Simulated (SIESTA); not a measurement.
# MoRh under changes of volume

One of the cells (15.015 Å³/atom); the others are scaled copies at fixed shape and fractional positions:

```xyz
2
Lattice="2.7954 0.0000 0.0000 -1.3977 2.4209 0.0000 0.0000 0.0000 4.4374" Properties=species:S:1:pos:R:3 pbc="T T T"
Rh    0.0000    1.6139    0.0000
Mo    0.0000    0.0000    2.2187
```

The cell comes from a database or a generator and needn't be the stable form of this composition.

- Program: SIESTA 5.4.2
- Functional: LDA
- Potentials or basis: PseudoDojo 0.4 standard (LDA files)
- Basis: DZP (energy shift 0.003 Ry; two zetas on semicore shells)
- Grid cutoff: 800 Ry
- Energy shift: 0.003 Ry
- k mesh: 11 × 11 × 6
- Occupations: fermi-dirac, width 0.05 eV
- Spin: no spin polarisation

```csv
volume (Å³/atom),energy over the lowest point (meV/atom),pressure (GPa)
14.114,0.00,2.6
14.414,1.54,-3.9
14.715,14.46,-9.6
15.015,?,?
15.315,69.34,-19.2
15.616,109.14,-23.1
15.916,155.84,-26.6
```

What does the run at 15.015 Å³/atom give?

Energy over the lowest point 37.45 meV/atom; pressure -14.7 GPa.

Worked out: A Birch-Murnaghan fit of order 3 (a polynomial in V^(-2/3)) to the other rows has its minimum at 14.23 Å³/atom with B0 = V·E''(V) = 311 GPa and B' = 4.8 at fixed shape and positions, which overstates the stiffness. It gives 37.45 meV/atom at 15.015 Å³/atom, against the run's 37.45, and -dE/dV = -14.7 GPa, against -14.7.

Energies are extrapolated to zero smearing.

Caveats: the basis of atomic orbitals isn't converged, which shifts pressures, moduli and gaps.

Cost: 7 timed runs behind this (LDA single point; inputs of 2 atoms) took 90 s to 1.7 min of wall time each (median 95 s), on one thread of Arm Neoverse V2. Launch command of the longest: `siesta < MoRh.fdf > MoRh.out 2>&1`. The hosts were shared with other jobs.
